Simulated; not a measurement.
Working through a displacement scan with seeded SCF runs of TiO₂, space group C2/c

With the program, Python API.

Interactive session:
```pycon
>>> import warnings
>>> import dft as az
>>> import numpy as np
>>> from tabulate import tabulate
>>> warnings.simplefilter("ignore", az.DeckWarning)
>>> lattice = az.Lattice.of(
...     (2.706034, -2.706655, 0.0),
...     (2.706034, 2.706655, 0.0),
...     (-2.633531, 0.0, 4.796637),
... )
>>> sites = [
...     ("Ti", (0.13411, 0.86589, 0.25)),
...     ("Ti", (0.86589, 0.13411, 0.75)),
...     ("O", (0.331221, 0.088755, 0.667149)),
...     ("O", (0.668779, 0.911245, 0.332851)),
...     ("O", (0.911245, 0.668779, 0.832851)),
...     ("O", (0.088755, 0.331221, 0.167149)),
... ]
>>> system = az.Crystal(lattice=lattice)
>>> for symbol, position in sites:
...     system = system.atom(symbol, position)
...
>>> system.resolved().tree()["lattice"]
((2.706034, -2.706655, 0.0), (2.706034, 2.706655, 0.0), (-2.633531, 0.0, 4.796637))
>>> start = np.array(system.resolved().sites[1].position)
>>> previous, rows = None, []
>>> for step in range(4):
...     target = start + step * 0.005 * np.eye(3)[2]
...     setup = (
...         system.move(1, to=target).calculation()
...         .functional(az.Functional.LDA)
...         .accuracy("low")
...         .kpoints(4, 4, 3)
...         .occupations(az.OccupationsMethod.FIXED)
...         .eigensolver("auto")
...         .scf(max_iterations=60, extra_bands=8)
...         .forces()
...     )
...     session = setup.session()
...     if previous is not None:
...         session.seed_next_step(previous)
...     previous = session.plan(retain="wavefunctions").execute()
...     summary = previous.report
...     shift = float(np.linalg.norm((target - start) @ np.array(summary["lattice"]["cell_ang"])))
...     rows.append((step, shift, summary["lagrangian_ev"], float(np.linalg.norm(summary["forces_ev_ang"][1])), summary["n_iterations"], summary["n_symmetry_ops"]))
...
True
True
True
>>> rows = [(row[0], row[1], 1000 * (row[2] - rows[0][2]), *row[3:]) for row in rows]
>>> print(tabulate(rows, headers=["step", "moved A", "dE meV", "force on it eV/A", "iterations", "symmetry operations"], floatfmt=".4f", tablefmt="simple"))
  step    moved A    dE meV    force on it eV/A    iterations    symmetry operations
------  ---------  --------  ------------------  ------------  ---------------------
     0     0.0000    0.0000              0.0435             8                      4
     1     0.0274    3.9244              0.3237             8                      1
     2     0.0547   15.7900              0.6499             8                      1
     3     0.0821   35.8736              0.9909             8                      1
```

Caveats:
- These settings explore the input space; cutoff and mesh may be short of convergence.
- Spin is left out of this run.
- Energy and stress may still move on a finer k-point mesh.
- The structure comes from a database of computed cells and needn't be a stable or known phase.
- The first step keeps the crystal's symmetry; the moved atom lowers it.
- Run time: 22 s on 1 thread of Arm Neoverse V1, with other jobs on the host, peak memory 0.39 GiB.

(Lines on the test bed's own set-up are left out of the output.)
